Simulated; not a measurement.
# SiO2: scans of the energy surface, part 2 of 2

This session takes SiO2 and sets out to compute the harmonic modes and freeze in mode 4 at growing amplitude.

DFT PBE, scalar-relativistic, plane waves, PAW. The steps go on from the part before.

### Step 11. At x = 0.075 Å

The input, input.yaml:

```yaml
crystal:
  lattice:
    - [4.2361165343, 0.0, 0.0]
    - [0.0, 4.2361165343, 0.0]
    - [0.0, 0.0, 2.6904781063]
  atoms:
    - { symbol: Si, position: [0.5, 0.5, 0.5] }
    - { symbol: Si, position: [0.0, 0.0, 0.0] }
    - { symbol: O, position: [0.7055344683, 0.6804959651, 0.0] }
    - { symbol: O, position: [0.2055344683, 0.8195040349, 0.5] }
    - { symbol: O, position: [0.2944655317, 0.3195040349, 0.0] }
    - { symbol: O, position: [0.7944655317, 0.1804959651, 0.5] }
basis:
  ecutwfc: 420
kpoints:
  mp_grid: { grid: [6, 6, 8] }
hamiltonian:
  xc: pbe
scf:
  occupations: { method: gaussian, width: 0.05 }
output:
  forces: true
  stress: true
  eigenvalues: true
```

On the command line:

```bash
dft run input.yaml --threads 2 --pin off --max-ram 5120MiB --backend cpu --events-out ev --progress --plain --runs-dir out
```

Output, cut to the lines that bear on the results:

```text
Warning: RAYON_NUM_THREADS=2 ignored (pool sized by the plan → 2); use --threads N
[...]
Pseudopotentials: kind: paw
Pseudopotential: Si, paw, valence charge 4, recommended cutoff 420 eV (normal), Si.paw
Pseudopotential: O, paw, valence charge 6, recommended cutoff 420 eV (normal), O.paw
Functional definition: PBE
[...]
Crystal: 6 atoms, lattice volume = 48.280 Å³
Basis set: ecut = 420 eV, 961 PW (Γ), exchange–correlation on 60×60×36 points (8 copies of the dense FFT grid, shifted against one another)
Bands: 22, of which v1, the nominal top of the filled ones, is band 16 counted from 1 (15 counted from 0)
Symmetry: 8 space group operations
Space group: Pnnm (ITA 58), of the structure as read, at distance tolerance 3.6e-5 Å
k-points: 80 of 288
[...]
SCF iter   1: F=—  HF=-3546.984617 eV  |F-HF|=—  |Δ(HF+E_count)|=         —  Δρ=2.77e-3  dr2=1.16e-3  ethr=1.77e-3  ⟨swp⟩=5.9  Hψ=9588  notcnv=0  defer=1
[...]
SCF converged after 6 iterations
Free energy (F): -3546.985787 eV
[...]
E sigma→0 (E₀):  -3546.985787 eV
Fermi energy:    12.480275 eV
[...]
--- Forces (eV/Å), atoms counted from 1 ---
  atom   1  Si    -0.00000000     0.00000000     0.00000000
  atom   2  Si    -0.00000000     0.00000000     0.00000000
  atom   3  O     -0.18220846     0.13764080     0.00000000
  atom   4  O     -0.18220846    -0.13764080     0.00000000
  atom   5  O      0.18220846    -0.13764080     0.00000000
  atom   6  O      0.18220846     0.13764080     0.00000000
[...]
--- Stress (GPa, compression-positive) ---
       -3.711559       0.000000       0.000000
        0.000000       2.796824       0.000000
        0.000000       0.000000      -0.434363
  P = ⅓ Tr σ = -0.4497 GPa (-4.497 kbar)
--- Band table (eV; the first three rows and the last of 80) ---
  k-point 0: bands = ["-12.1782", "-8.8136", "-8.6377", "-8.5639", "-0.5880", "3.5054", "4.0789", "4.0870", "4.8257", "5.0663", "6.9355", "7.0796", "7.5219", "9.0898", "9.2428", "9.9479", "15.0126", "16.6204", "18.2930", "18.3487", "21.2014"]
[...]
```

It took 0.75 s on 2 threads of AMD EPYC 9R45 (Zen 5), shared host; peak memory 0.41 GiB.

### Step 12. At x = 0.025 Å

The input, input.yaml:

```yaml
crystal:
  lattice:
    - [4.2361165343, 0.0, 0.0]
    - [0.0, 4.2361165343, 0.0]
    - [0.0, 0.0, 2.6904781063]
  atoms:
    - { symbol: Si, position: [0.5, 0.5, 0.5] }
    - { symbol: Si, position: [0.0, 0.0, 0.0] }
    - { symbol: O, position: [0.6971883006, 0.6888421328, 0.0] }
    - { symbol: O, position: [0.1971883006, 0.8111578672, 0.5] }
    - { symbol: O, position: [0.3028116994, 0.3111578672, 0.0] }
    - { symbol: O, position: [0.8028116994, 0.1888421328, 0.5] }
basis:
  ecutwfc: 420
kpoints:
  mp_grid: { grid: [6, 6, 8] }
hamiltonian:
  xc: pbe
scf:
  occupations: { method: gaussian, width: 0.05 }
output:
  forces: true
  stress: true
  eigenvalues: true
```

On the command line:

```bash
dft run input.yaml --threads 2 --pin off --max-ram 5120MiB --backend cpu --events-out ev --progress --plain --runs-dir out
```

Output, cut to the lines that bear on the results:

```text
Warning: RAYON_NUM_THREADS=2 ignored (pool sized by the plan → 2); use --threads N
[...]
Pseudopotentials: kind: paw
Pseudopotential: Si, paw, valence charge 4, recommended cutoff 420 eV (normal), Si.paw
Pseudopotential: O, paw, valence charge 6, recommended cutoff 420 eV (normal), O.paw
Functional definition: PBE
[...]
Crystal: 6 atoms, lattice volume = 48.280 Å³
Basis set: ecut = 420 eV, 961 PW (Γ), exchange–correlation on 60×60×36 points (8 copies of the dense FFT grid, shifted against one another)
Bands: 22, of which v1, the nominal top of the filled ones, is band 16 counted from 1 (15 counted from 0)
Symmetry: 8 space group operations
Space group: Pnnm (ITA 58), of the structure as read, at distance tolerance 3.6e-5 Å
k-points: 80 of 288
[...]
SCF iter   1: F=—  HF=-3547.014305 eV  |F-HF|=—  |Δ(HF+E_count)|=         —  Δρ=2.82e-3  dr2=1.23e-3  ethr=1.77e-3  ⟨swp⟩=5.9  Hψ=9576  notcnv=0  defer=2
[...]
SCF converged after 6 iterations
Free energy (F): -3547.015364 eV
[...]
E sigma→0 (E₀):  -3547.015364 eV
Fermi energy:    12.512822 eV
[...]
--- Forces (eV/Å), atoms counted from 1 ---
  atom   1  Si     0.00000000     0.00000000     0.00000000
  atom   2  Si     0.00000000     0.00000000     0.00000000
  atom   3  O     -0.05363172     0.04888392     0.00000000
  atom   4  O     -0.05363172    -0.04888392     0.00000000
  atom   5  O      0.05363172    -0.04888392     0.00000000
  atom   6  O      0.05363172     0.04888392     0.00000000
[...]
--- Stress (GPa, compression-positive) ---
       -1.141437       0.000000       0.000000
        0.000000       1.044679       0.000000
        0.000000       0.000000      -0.051533
  P = ⅓ Tr σ = -0.0494 GPa (-0.494 kbar)
--- Band table (eV; the first three rows and the last of 80) ---
  k-point 0: bands = ["-12.1932", "-8.7690", "-8.7102", "-8.5773", "-0.5985", "3.6867", "3.8811", "4.0764", "4.8052", "5.0533", "6.9646", "7.0128", "7.5056", "9.1239", "9.1754", "9.9914", "15.0342", "16.6235", "18.3075", "18.3261", "21.1109"]
[...]
```

It took 0.71 s on 2 threads of AMD EPYC 9R45 (Zen 5), shared host; peak memory 0.41 GiB.

### Step 13. The scan collected

The scan, with free energies counted from the undisturbed cell:

```csv
x (Å),ΔE (meV/cell),force along the mode (eV/Å),pressure (GPa),gap on the mesh (eV)
-0.200,267.2,3.030,-2.9,5.18
-0.100,60.0,1.246,-0.8,5.08
0.000,0.0,0.000,0.0,5.04
0.025,3.6,-0.290,0.0,5.04
0.050,14.6,-0.589,-0.2,5.05
0.075,33.2,-0.905,-0.4,5.06
0.125,95.8,-1.622,-1.2,5.11
0.150,141.5,-2.039,-1.7,5.13
0.175,198.2,-2.506,-2.3,5.16
```

Not run, since symmetry makes them alike: 0.200 repeats -0.200, -0.150 repeats 0.150, 0.100 repeats -0.100, -0.050 repeats 0.050. Energy, pressure and gap are the same there.

### Step 14. Summary of results

This closing draws on all 2 parts.

```
                                                               quantity                  value
                                                                  modes  18 from 0 to 904 cm⁻¹
                   harmonic wavenumber of the mode (frozen normal mode)               221 cm⁻¹
the same from the force at an amplitude of 0.025 Å (frozen normal mode)               222 cm⁻¹
```

What this shows: Normal modes: no mode of this cell is imaginary beyond 10 cm⁻¹; other wave vectors were not probed. Frozen normal mode: the force at the smallest amplitude gives 222 cm⁻¹ against 221 cm⁻¹ from the phonon run, so the curve is close to a parabola there. The undisturbed cell stays the lowest of the sampled points. The gap on the mesh stays between 5.04 and 5.18 eV.
